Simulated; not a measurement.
# SnO: convergence and cost, part 4 of 4

The task, for SnO: relax the cell with several choices of functional.

DFT PBE, scalar-relativistic, plane waves, PAW for the base; runs at other levels say so in their headings and inputs. Steps at another level of theory say so in their titles or inputs.

## 6. Relaxation, functional: r2SCAN

The input, input.yaml:

```yaml
crystal:
  lattice:
    - [2.736912, -2.737796, 0.0]
    - [2.736912, 2.737796, 0.0]
    - [0.0, 0.0, 10.22196]
  atoms:
    - { symbol: Sn, position: [0.736547, 0.263453, 0.863858] }
    - { symbol: Sn, position: [0.263453, 0.736547, 0.136142] }
    - { symbol: Sn, position: [0.763453, 0.236547, 0.363858] }
    - { symbol: Sn, position: [0.236547, 0.763453, 0.636142] }
    - { symbol: O, position: [0.261944, 0.238056, 0.25] }
    - { symbol: O, position: [0.738056, 0.761944, 0.75] }
    - { symbol: O, position: [0.238056, 0.261944, 0.75] }
    - { symbol: O, position: [0.761944, 0.738056, 0.25] }
basis:
  ecutwfc: 500
kpoints:
  mp_grid: { grid: [10, 10, 4] }
hamiltonian:
  xc: r2scan
scf:
  occupations: { method: gaussian, width: 0.02 }
output:
  forces: true
  stress: true
  eigenvalues: true
relax:
  adjacent_minimum: "off"
  f_tol: 0.01
  max_steps: 60
  cell: { stress_tol: 0.05 }
```

Launch:

```sh
> dft run input.yaml --threads 2 --pin off --max-ram 5120MiB --backend cpu --events-out ev --progress --plain --runs-dir out
```

Output:

```text
Warning: RAYON_NUM_THREADS=2 ignored (pool sized by the plan → 2); use --threads N
Engine: dft, x86_64-unknown-linux-gnu
Pseudopotentials: kind: paw
Pseudopotential: Sn, paw, valence charge 14, recommended cutoff 500 eV (meta_gga), Sn.paw
Pseudopotential: O, paw, valence charge 6, recommended cutoff 500 eV (meta_gga), O.paw
Functional definition: r2SCAN
  parameter k0 = 0.174
  parameter k1 = 0.065
  parameter a1 = 4.9479
  exchange = r2scan_x(k0 = k0, k1 = k1, a1 = a1)
  correlation = r2scan_c
Crystal: 8 atoms, lattice volume = 153.188 Å³
Basis set: ecut = 500 eV, 3849 PW (Γ), exchange–correlation on 120×120×300 points (64 copies of the dense FFT grid, shifted against one another)
Bands: 48, of which v1, the nominal top of the filled ones, is band 40 counted from 1 (39 counted from 0)
Symmetry: 8 space group operations
Space group: Cmce (ITA 64), of the structure as read, at distance tolerance 5.4e-5 Å
k-points: 93 of 400
Non-local potential: Sn, projectors of the file, l = 0: 2, l = 1: 2, l = 2: 2, l = 3: 2
Non-local potential: O, projectors of the file, l = 0: 2, l = 1: 2, l = 2: 1
PAW form: soft (Blöchl's): semilocal exchange-correlation on the pseudo side does not see the compensation charge
PAW frozen core: Sn, regenerated for the run's functional (the file was generated under x = pbe(κ = 0.804, μ = 0.2195149727645171), c = pbe(β = 0.06672455060314922))
PAW frozen core: O, regenerated for the run's functional (the file was generated under x = pbe(κ = 0.804, μ = 0.2195149727645171), c = pbe(β = 0.06672455060314922))
PAW one-centre angular grid: Sn, 590 points (default); XC on 249 of its mesh's 2787 points in the sphere
PAW one-centre angular grid: O, 302 points (default); XC on 160 Gauss nodes
Initial density: superposition of atomic densities (neutral atoms: chi_scale 0, normalization atom), corrected by the library's trained network
Initial wavefunctions: pseudopotential atomic-orbital guess
Functional: x = r2scan, c = r2scan; τ floored in thin density (d = 2e-4 eV/Å³)
SCF iter   1: F=—  HF=-26429.135837 eV  |F-HF|=—  |Δ(HF+E_count)|=         —  Δρ=8.04e-3  dr2=9.20e-2  dr2_τ=2.04e-1  ethr=1.77e-3  ⟨swp⟩=6.4  Hψ=17328  notcnv=0  defer=5
preconditioner: auto → Resta (q_TF=auto, 2.448 Å⁻¹)  ε∞=3.0  [insulator: Δε(μ)=0.711 eV  Ē_g=18.764 eV  σ=0.020 eV  W_gap=1.00  n_scr=38 (ndim 8)  ℏωp=26.8 eV  f_vac=0.036  D(μ)=0.00/eV (n_scr^D=0)  ε∞_Penn≈3.0]
SCF iter   2: F=—  HF=-26429.272248 eV  |F-HF|=—  |Δ(HF+E_count)|=   1.36e-1  Δρ=4.82e-3  dr2=2.06e-2  dr2_τ=2.01e-3  ethr=1.15e-4  ⟨swp⟩=3.0  Hψ=7870  notcnv=0  defer=292
SCF iter   3: F=—  HF=-26429.272682 eV  |F-HF|=—  |Δ(HF+E_count)|=   4.34e-4  Δρ=1.32e-3  dr2=2.55e-3  dr2_τ=2.86e-4  ethr=2.58e-5  ⟨swp⟩=3.0  Hψ=8171  notcnv=0  defer=292
SCF iter   4: F=—  HF=-26429.272776 eV  |F-HF|=—  |Δ(HF+E_count)|=   9.40e-5  Δρ=3.85e-4  dr2=2.24e-4  dr2_τ=1.68e-5  ethr=3.19e-6  ⟨swp⟩=2.0  Hψ=6320  notcnv=0  defer=292
SCF iter   5: F=—  HF=-26429.272779 eV  |F-HF|=—  |Δ(HF+E_count)|=   3.15e-6  Δρ=1.28e-4  dr2=2.68e-5  dr2_τ=1.81e-6  ethr=2.80e-7  ⟨swp⟩=2.0  Hψ=5918  notcnv=0  defer=292
SCF iter   6: F=—  HF=-26429.272700 eV  |F-HF|=—  |Δ(HF+E_count)|=   7.89e-5  Δρ=3.73e-5  dr2=2.28e-6  dr2_τ=5.68e-8  ethr=3.35e-8  ⟨swp⟩=2.0  Hψ=5664  notcnv=0  defer=292
SCF iter   7: F=—  HF=-26429.272700 eV  |F-HF|=—  |Δ(HF+E_count)|=   4.09e-7  Δρ=8.63e-6  dr2=1.15e-7  dr2_τ=3.48e-9  ethr=2.85e-9  ⟨swp⟩=2.8  Hψ=7511  notcnv=0  defer=292
SCF iter   8: F=-26429.272700 eV  HF=-26429.272700 eV  |F-HF|=8.91e-9  |Δ(HF+E_count)|=   7.87e-8  Δρ=2.73e-6  dr2=1.41e-8  dr2_τ=7.36e-10  ethr=1.25e-10  ⟨swp⟩=10.6  Hψ=18563  notcnv=0
SCF 1 converged in 8 iterations: F = -26429.272700 eV  dr2 = 1.41e-8
relax step   1: F+E_penalty+E_count = -26429.27270023 eV  Δ(F+E_penalty+E_count) = +0.000e0 eV  max|allowed force component| = 5.808e-1 eV/Å  Δτ_max = 0.0000 Å  P = -4.155 GPa  Ω = 153.188 Å³  (8 SCF iters, dr2 threshold 1.00e-7 eV, accepted)
Crystal: 8 atoms, lattice volume = 145.118 Å³
Basis set: ecut = 500 eV, 3645 PW (Γ), exchange–correlation on 120×120×300 points (64 copies of the dense FFT grid, shifted against one another)
Initial density: handed on by an earlier stage of this run
Initial wavefunctions: those handed on with the density
iter 1 solved again at ethr=7.41e-4 eV; its pass at ethr=3.10e-3 eV (dr2=5.93e-1 eV) is discarded
SCF iter   1: F=—  HF=-26428.764664 eV  |F-HF|=—  |Δ(HF+E_count)|=         —  Δρ=2.39e-2  dr2=5.98e-1  dr2_τ=6.82e0  ethr=7.41e-4  ⟨swp⟩=1.5  Hψ=23737  notcnv=0
preconditioner: auto → Resta (q_TF=auto, 2.471 Å⁻¹)  ε∞=3.1  [insulator: Δε(μ)=0.382 eV  Ē_g=19.046 eV  σ=0.020 eV  W_gap=1.00  n_scr=38 (ndim 8)  ℏωp=27.6 eV  f_vac=0.024  D(μ)=0.00/eV (n_scr^D=0)  ε∞_Penn≈3.1]
SCF iter   2: F=—  HF=-26429.320624 eV  |F-HF|=—  |Δ(HF+E_count)|=   5.56e-1  Δρ=1.05e-2  dr2=8.60e-2  dr2_τ=8.35e-3  ethr=7.41e-4  ⟨swp⟩=3.3  Hψ=9945  notcnv=0  defer=4
SCF iter   3: F=—  HF=-26429.344523 eV  |F-HF|=—  |Δ(HF+E_count)|=   2.39e-2  Δρ=4.12e-3  dr2=1.62e-2  dr2_τ=1.29e-3  ethr=1.08e-4  ⟨swp⟩=3.1  Hψ=8389  notcnv=0  defer=56
SCF iter   4: F=—  HF=-26429.352001 eV  |F-HF|=—  |Δ(HF+E_count)|=   7.48e-3  Δρ=1.89e-3  dr2=4.28e-3  dr2_τ=7.01e-4  ethr=2.03e-5  ⟨swp⟩=2.0  Hψ=7132  notcnv=0  defer=165
SCF iter   5: F=—  HF=-26429.351452 eV  |F-HF|=—  |Δ(HF+E_count)|=   5.49e-4  Δρ=3.88e-4  dr2=1.93e-4  dr2_τ=1.20e-5  ethr=5.35e-6  ⟨swp⟩=2.0  Hψ=6629  notcnv=0  defer=202
SCF iter   6: F=—  HF=-26429.351469 eV  |F-HF|=—  |Δ(HF+E_count)|=   1.64e-5  Δρ=8.04e-5  dr2=1.10e-5  dr2_τ=4.77e-7  ethr=2.41e-7  ⟨swp⟩=2.9  Hψ=8060  notcnv=0  defer=202
SCF iter   7: F=—  HF=-26429.351477 eV  |F-HF|=—  |Δ(HF+E_count)|=   8.26e-6  Δρ=2.47e-5  dr2=1.15e-6  dr2_τ=4.40e-8  ethr=1.38e-8  ⟨swp⟩=2.6  Hψ=7616  notcnv=0  defer=202
SCF iter   8: F=-26429.351478 eV  HF=-26429.351478 eV  |F-HF|=2.52e-8  |Δ(HF+E_count)|=   7.80e-7  Δρ=6.28e-6  dr2=5.92e-8  dr2_τ=2.96e-9  ethr=1.00e-9  ⟨swp⟩=9.2  Hψ=19453  notcnv=0
SCF 2 converged in 8 iterations: F = -26429.351478 eV  dr2 = 5.92e-8
relax step   2: F+E_penalty+E_count = -26429.35147790 eV  Δ(F+E_penalty+E_count) = -7.878e-2 eV  max|allowed force component| = 1.968e-1 eV/Å  Δτ_max = 0.1949 Å  P = +0.686 GPa  Ω = 145.118 Å³  energy of the carried Pulay correction = +2.035e-3 eV  (8 SCF iters, dr2 threshold 8.00e-7 eV, accepted)
Crystal: 8 atoms, lattice volume = 144.450 Å³
Basis set: ecut = 500 eV, 3629 PW (Γ), exchange–correlation on 120×120×300 points (64 copies of the dense FFT grid, shifted against one another)
iter 1 solved again at ethr=5.73e-4 eV; its pass at ethr=3.10e-3 eV (dr2=4.58e-1 eV) is discarded
SCF iter   1: F=—  HF=-26428.719147 eV  |F-HF|=—  |Δ(HF+E_count)|=         —  Δρ=2.09e-2  dr2=4.60e-1  dr2_τ=5.02e0  ethr=5.73e-4  ⟨swp⟩=1.5  Hψ=23993  notcnv=0
preconditioner: auto → Resta (q_TF=auto, 2.472 Å⁻¹)  ε∞=3.1  [insulator: Δε(μ)=0.385 eV  Ē_g=19.027 eV  σ=0.020 eV  W_gap=1.00  n_scr=38 (ndim 8)  ℏωp=27.6 eV  f_vac=0.027  D(μ)=0.00/eV (n_scr^D=0)  ε∞_Penn≈3.1]
SCF iter   2: F=—  HF=-26429.358378 eV  |F-HF|=—  |Δ(HF+E_count)|=   6.39e-1  Δρ=8.96e-3  dr2=5.42e-2  dr2_τ=6.83e-3  ethr=5.73e-4  ⟨swp⟩=3.4  Hψ=10025  notcnv=0  defer=2
SCF iter   3: F=—  HF=-26429.375755 eV  |F-HF|=—  |Δ(HF+E_count)|=   1.74e-2  Δρ=3.85e-3  dr2=1.40e-2  dr2_τ=1.50e-3  ethr=6.77e-5  ⟨swp⟩=2.2  Hψ=6545  notcnv=0  defer=4
SCF iter   4: F=—  HF=-26429.380972 eV  |F-HF|=—  |Δ(HF+E_count)|=   5.22e-3  Δρ=1.73e-3  dr2=3.12e-3  dr2_τ=5.71e-4  ethr=1.74e-5  ⟨swp⟩=2.0  Hψ=7062  notcnv=0  defer=17
SCF iter   5: F=—  HF=-26429.381331 eV  |F-HF|=—  |Δ(HF+E_count)|=   3.58e-4  Δρ=3.09e-4  dr2=1.06e-4  dr2_τ=4.76e-6  ethr=3.89e-6  ⟨swp⟩=2.0  Hψ=6924  notcnv=0  defer=38
SCF iter   6: F=—  HF=-26429.381305 eV  |F-HF|=—  |Δ(HF+E_count)|=   2.58e-5  Δρ=5.59e-5  dr2=5.75e-6  dr2_τ=3.18e-7  ethr=1.33e-7  ⟨swp⟩=2.0  Hψ=8231  notcnv=0  defer=38
SCF iter   7: F=—  HF=-26429.381309 eV  |F-HF|=—  |Δ(HF+E_count)|=   4.25e-6  Δρ=1.97e-5  dr2=8.07e-7  dr2_τ=2.73e-8  ethr=1.00e-9  ⟨swp⟩=8.5  Hψ=20578  notcnv=0
SCF iter   8: F=-26429.381309 eV  HF=-26429.381309 eV  |F-HF|=4.15e-9  |Δ(HF+E_count)|=   4.38e-7  Δρ=4.89e-6  dr2=3.63e-8  dr2_τ=2.55e-9  ethr=1.00e-9  ⟨swp⟩=6.0  Hψ=17360  notcnv=0
SCF 3 converged in 8 iterations: F = -26429.381309 eV  dr2 = 3.63e-8
relax step   3: F+E_penalty+E_count = -26429.38130940 eV  Δ(F+E_penalty+E_count) = -2.983e-2 eV  max|allowed force component| = 7.806e-2 eV/Å  Δτ_max = 0.1640 Å  P = +0.335 GPa  Ω = 144.450 Å³  energy of the carried Pulay correction = +2.209e-3 eV  (8 SCF iters, dr2 threshold 8.00e-7 eV, accepted)
[... 10 lines left out ...]
relax step   4: F+E_penalty+E_count = -26429.38565076 eV  Δ(F+E_penalty+E_count) = -4.341e-3 eV  max|allowed force component| = 2.763e-2 eV/Å  Δτ_max = 0.0401 Å  P = -0.174 GPa  Ω = 144.508 Å³  energy of the carried Pulay correction = +2.194e-3 eV  (6 SCF iters, dr2 threshold 6.27e-7 eV, accepted)
[... 10 lines left out ...]
relax step   5: F+E_penalty+E_count = -26429.38646072 eV  Δ(F+E_penalty+E_count) = -8.100e-4 eV  max|allowed force component| = 1.709e-2 eV/Å  Δτ_max = 0.0048 Å  P = -0.024 GPa  Ω = 143.925 Å³  energy of the carried Pulay correction = +2.346e-3 eV  (5 SCF iters, dr2 threshold 3.14e-7 eV, accepted)
[... 10 lines left out ...]
relax step   6: F+E_penalty+E_count = -26429.38732852 eV  Δ(F+E_penalty+E_count) = -8.678e-4 eV  max|allowed force component| = 2.526e-3 eV/Å  Δτ_max = 0.0050 Å  P = -0.005 GPa  Ω = 143.266 Å³  energy of the carried Pulay correction = +2.518e-3 eV  (6 SCF iters, dr2 threshold 8.90e-8 eV, accepted)
Initial wavefunctions: pseudopotential atomic-orbital guess (no wavefunctions were taken with the density)
iter 1 solved again at ethr=1.43e-7 eV; its pass at ethr=3.10e-3 eV (dr2=1.15e-4 eV) is discarded
SCF iter   1: F=—  HF=-26429.384529 eV  |F-HF|=—  |Δ(HF+E_count)|=         —  Δρ=1.54e-4  dr2=3.18e-6  dr2_τ=1.38e-5  ethr=1.43e-7  ⟨swp⟩=3.2  Hψ=28669  notcnv=0
preconditioner: auto → Resta (q_TF=auto, 2.476 Å⁻¹)  ε∞=3.1  [insulator: Δε(μ)=0.370 eV  Ē_g=19.041 eV  σ=0.020 eV  W_gap=1.00  n_scr=38 (ndim 8)  ℏωp=27.7 eV  f_vac=0.022  D(μ)=0.00/eV (n_scr^D=0)  ε∞_Penn≈3.1]
SCF iter   2: F=—  HF=-26429.384537 eV  |F-HF|=—  |Δ(HF+E_count)|=   8.17e-6  Δρ=7.96e-5  dr2=9.34e-7  dr2_τ=1.11e-6  ethr=3.98e-9  ⟨swp⟩=2.0  Hψ=6228  notcnv=0
SCF iter   3: F=—  HF=-26429.384539 eV  |F-HF|=—  |Δ(HF+E_count)|=   2.07e-6  Δρ=1.79e-5  dr2=3.22e-7  dr2_τ=5.57e-8  ethr=1.17e-9  ⟨swp⟩=2.0  Hψ=6324  notcnv=0
SCF iter   4: F=—  HF=-26429.384539 eV  |F-HF|=—  |Δ(HF+E_count)|=   5.66e-8  Δρ=2.46e-6  dr2=5.53e-9  dr2_τ=8.09e-10  ethr=4.03e-10  ⟨swp⟩=2.0  Hψ=5834  notcnv=0
SCF iter   5: F=—  HF=-26429.384539 eV  |F-HF|=—  |Δ(HF+E_count)|=   3.24e-9  Δρ=7.04e-7  dr2=5.44e-10  dr2_τ=5.99e-11  ethr=6.91e-12  ⟨swp⟩=3.1  Hψ=9840  notcnv=0
SCF iter   6: F=-26429.384539 eV  HF=-26429.384539 eV  |F-HF|=1.09e-11  |Δ(HF+E_count)|=  3.64e-11  Δρ=7.41e-8  dr2=1.04e-11  dr2_τ=6.08e-13  ethr=1.00e-12  ⟨swp⟩=5.5  Hψ=15526  notcnv=0
SCF 7 converged in 6 iterations: F = -26429.384539 eV  dr2 = 1.04e-11
relax step   7: F+E_penalty+E_count = -26429.38453905 eV  Δ(F+E_penalty+E_count) = +2.789e-3 eV  max|allowed force component| = 2.825e-3 eV/Å  Δτ_max = 0.0000 Å  P = +0.005 GPa  Ω = 143.266 Å³  stress off target by 7.51e-3 GPa  SCF on the basis re-selected at this cell (its energy is not comparable with the rows above)  (6 SCF iters)
basis re-selected at this cell: Δ(F+E_penalty+E_count) = +2.789e-3 eV, ΔP = +0.010 GPa vs the last step (what re-selecting the basis moved, of the pressure what is left beyond the Pulay correction that the steps carried, after the strain that the cell walked since its last selection, with what the two solves' SCF thresholds leave and, on support functions, any second-order correction that the steps lacked; it is no measure of the basis error at this ecutwfc). This SCF's stress stands 7.51e-3 GPa from its target on what of the cell is left free (relax.cell.stress_tol is 5.00e-2 GPa) and its largest allowed force component is 2.83e-3 eV/Å (relax.f_tol is 1.00e-2 eV/Å): within both
SCF converged after 6 iterations
Free energy (F): -26429.384539 eV
Harris-Foulkes:  -26429.384539 eV  (|F-HF|=1.09e-11)
Internal energy: -26429.384539 eV  (E = F + TS)
E sigma→0 (E₀):  -26429.384539 eV
Fermi energy:    9.826105 eV
--- Per-component energies (eV) ---
  E_band       = -449.890788
  E_kinetic    = 1452.022533
  E_local      = -5541.770501  (includes V_loc(G=0)·N_el)
  E_nonlocal   = 59.960465
  E_hartree    = 2985.437825
  E_xc         = -1793.177381
  E_vxc        = -840.022433  (∫ρ·V_xc dr)
  E_paw        = -17277.896453  (= ΣΔE_a)
  E_vpaw       = -1603.726068  (= ΣTr[D̂ρ^β])
  E_aug_tail   = 0.003979  (compensation charges beyond the density's cutoff)
  E_vtau       = 52.765368  (kinetic-family band-sum trace: ∫τ·v_τ [+ j·A + Jᵃ·Aᵃ] dr)
  E_ewald      = -6316.778522
  E_core_change = 2.813516  (= ΣΔE_core)
  E_smearing   = -0.000000  (= −TS)
  E_closure    = 0.000000  (closes the sum)
  Σ components = -26429.384539   (vs F -26429.384539, Δ=0.00e0)
--- Forces (eV/Å), atoms counted from 1 ---
  atom   1  Sn     0.00000000     0.00009202     0.00282531
  atom   2  Sn     0.00000000    -0.00009202    -0.00282531
  atom   3  Sn     0.00000000    -0.00009202     0.00282531
  atom   4  Sn     0.00000000     0.00009202    -0.00282531
  atom   5  O      0.00000000    -0.00042517    -0.00000000
  atom   6  O      0.00000000     0.00042517     0.00000000
  atom   7  O      0.00000000     0.00042517    -0.00000000
  atom   8  O      0.00000000    -0.00042517     0.00000000
  max |Σ_I F_I| component: 4.34e-19 eV/Å
--- Stress (GPa, compression-positive) ---
        0.007241       0.000000       0.000000
        0.000000       0.007509       0.000000
        0.000000       0.000000       0.000801
  P = ⅓ Tr σ = 0.0052 GPa (0.052 kbar)
--- Band table (eV; the first three rows and the last of 93) ---
  k-point 0: bands = ["-13.3290", "-13.3162", "-12.7958", "-12.7825", "-12.7661", "-12.7661", "-12.7370", "-12.7367", "-12.7367", "-12.7239", "-12.7078", "-12.7060", "-12.6987", "-12.6876", "-12.6862", "-12.6854", "-12.6743", "-12.6743", "-12.6424", "-12.6424", "-11.8774", "-11.8460", "-9.1907", "-9.1904", "0.2202", "1.6310", "2.8106", "2.9715", "2.9715", "3.0636", "3.0636", "5.7352", "5.7874", "6.0781", "6.0781", "6.0921", "6.0921", "6.3969", "7.1313", "9.6417", "11.6767", "12.0146", "12.9469", "12.9470", "13.5353", "14.0449", "14.6668", "14.6668"]
  k-point 1: bands = ["-13.3271", "-13.3181", "-12.7938", "-12.7844", "-12.7628", "-12.7628", "-12.7426", "-12.7426", "-12.7356", "-12.7265", "-12.7076", "-12.7064", "-12.6960", "-12.6874", "-12.6869", "-12.6863", "-12.6681", "-12.6681", "-12.6461", "-12.6461", "-11.8728", "-11.8506", "-9.1906", "-9.1905", "0.3428", "1.2308", "2.9846", "2.9846", "3.0498", "3.0498", "3.3744", "5.5180", "5.7428", "5.7796", "6.0803", "6.0803", "6.0902", "6.0902", "7.9581", "9.4662", "11.6330", "11.8322", "13.0938", "13.0938", "13.7162", "14.1507", "14.1524", "14.1524"]
  k-point 2: bands = ["-13.3226", "-13.3226", "-12.7890", "-12.7890", "-12.7538", "-12.7538", "-12.7538", "-12.7538", "-12.7316", "-12.7316", "-12.7071", "-12.7071", "-12.6909", "-12.6909", "-12.6868", "-12.6868", "-12.6559", "-12.6559", "-12.6559", "-12.6559", "-11.8617", "-11.8617", "-9.1905", "-9.1905", "0.6979", "0.6979", "3.0169", "3.0169", "3.0169", "3.0169", "4.3908", "4.3908", "5.7611", "5.7611", "6.0855", "6.0855", "6.0855", "6.0855", "8.8844", "8.8844", "11.6322", "11.6322", "13.5168", "13.5168", "13.5168", "13.5168", "14.0594", "14.0594"]
  k-point 92: bands = ["-13.2441", "-13.2441", "-13.2441", "-13.2441", "-12.7529", "-12.7529", "-12.7529", "-12.7529", "-12.7163", "-12.7163", "-12.7163", "-12.7163", "-12.6475", "-12.6475", "-12.6475", "-12.6475", "-12.6308", "-12.6308", "-12.6308", "-12.6308", "-10.0964", "-10.0964", "-10.0964", "-10.0964", "0.2707", "0.2707", "0.2708", "0.2708", "3.9130", "3.9130", "3.9130", "3.9130", "6.7658", "6.7658", "6.7658", "6.7658", "7.1859", "7.1859", "7.1860", "7.1860", "10.8249", "10.8249", "10.8249", "10.8249", "15.0547", "15.0547", "15.0547", "15.0547"]
--- Relaxed structure (6 steps of the walk, 6 accepted, 1 SCFs on fresh bases) ---
  F+E_penalty+E_count = -26429.38453905 eV   max|allowed force component| = 2.825e-3 eV/Å   (the final SCF, on the basis selected at the relaxed cell)
  cell:  # Å, volume = 143.2657 Å³
    - [2.692409695650857, -2.6924056349492855, 0.0]
    - [2.692409695650857, 2.6924056349492855, 0.0]
    - [0.0, 0.0, 9.881677676502196]
  atoms:
    - { symbol: Sn, position: [0.7500896301761968, 0.24991036982380294, 0.866091013198976] }
    - { symbol: Sn, position: [0.24991036982380294, 0.7500896301761968, 0.13390898680102398] }
    - { symbol: Sn, position: [0.7499103698238031, 0.2500896301761969, 0.366091013198976] }
    - { symbol: Sn, position: [0.2500896301761969, 0.7499103698238031, 0.6339089868010239] }
    - { symbol: O, position: [0.24990170538687928, 0.2500982946131207, 0.25] }
    - { symbol: O, position: [0.7500982946131207, 0.7499017053868791, 0.75] }
    - { symbol: O, position: [0.2500982946131207, 0.24990170538687928, 0.75] }
    - { symbol: O, position: [0.7499017053868791, 0.7500982946131207, 0.25] }
```

It took 8.5 min on 2 threads of Intel Xeon at 2.50GHz (Skylake/Cascade Lake), shared host; peak memory 1.1 GiB.

Step by step:

| step | energy from step 1 (eV/cell) | largest force component (eV/Å) | pressure (GPa) | volume (Å³) |
| --- | --- | --- | --- | --- |
| 1 | 0.0000 | 0.5808 | -4.16 | 153.19 |
| 2 | -0.0788 | 0.1968 | 0.69 | 145.12 |
| 3 | -0.1086 | 0.0781 | 0.34 | 144.45 |
| 4 | -0.1130 | 0.0276 | -0.17 | 144.51 |
| 5 | -0.1138 | 0.0171 | -0.02 | 143.92 |
| 6 | -0.1146 | 0.0025 | -0.01 | 143.27 |
| 7 | -0.1118 | 0.0028 | 0.01 | 143.27 |

Step 1 is the start. Step 7 repeats the geometry before it on a plane-wave basis chosen anew for that cell, so its energy need not be comparable with the rows above.

Lengths and angles in the start's conventional setting:

|  | before | after | change |
| --- | --- | --- | --- |
| a (Å) | 5.474 | 5.385 | -1.6 % |
| b (Å) | 5.476 | 5.385 | -1.7 % |
| c (Å) | 10.222 | 9.882 | -3.3 % |
| volume (Å³/atom) | 19.15 | 17.91 | -6.5 % |
| shortest distance (Å) | 2.254 | 2.223 | -1.4 % |
| space group (0.01 Å) | Cmce | P4/nmm | changed |

Forces and stress were held to the start's 8 operations: a distortion of lower symmetry was not tested.

This run gives -3303.6731 eV/atom at zero smearing, volume 17.91 Å³/atom and a gap of 0.37 eV on the mesh.

## 7. Summary: the functional of a full relaxation

Each run relaxed cell and atoms to zero pressure from the same start. Lengths are those of the conventional cell, space group P4/nmm.

```tsv
functional	a (Å)	c (Å)	volume (Å³/atom)	volume against the start	gap on the mesh (eV)	CPU time
LDA	3.769	4.659	16.54	-13.6 %	metal	15 min
PBEsol	3.806	4.752	17.21	-10.1 %	metal	18 min
PBE	3.868	5.085	19.02	-0.7 %	0.52	10 min
r2SCAN	3.808	4.941	17.91	-6.5 %	0.37	16 min
```

CPU times come from a shared host, so they are rough.

## 8. Outcome

The summary covers parts 1 to 4.

| quantity | value |
| --- | --- |
| relaxed volume by functional (Å³/atom) | LDA: 16.54; PBEsol: 17.21; PBE: 19.02; r2SCAN: 17.91 |

What this shows: The relaxed volumes span 15.0 %, from LDA (smallest) to PBE (largest).
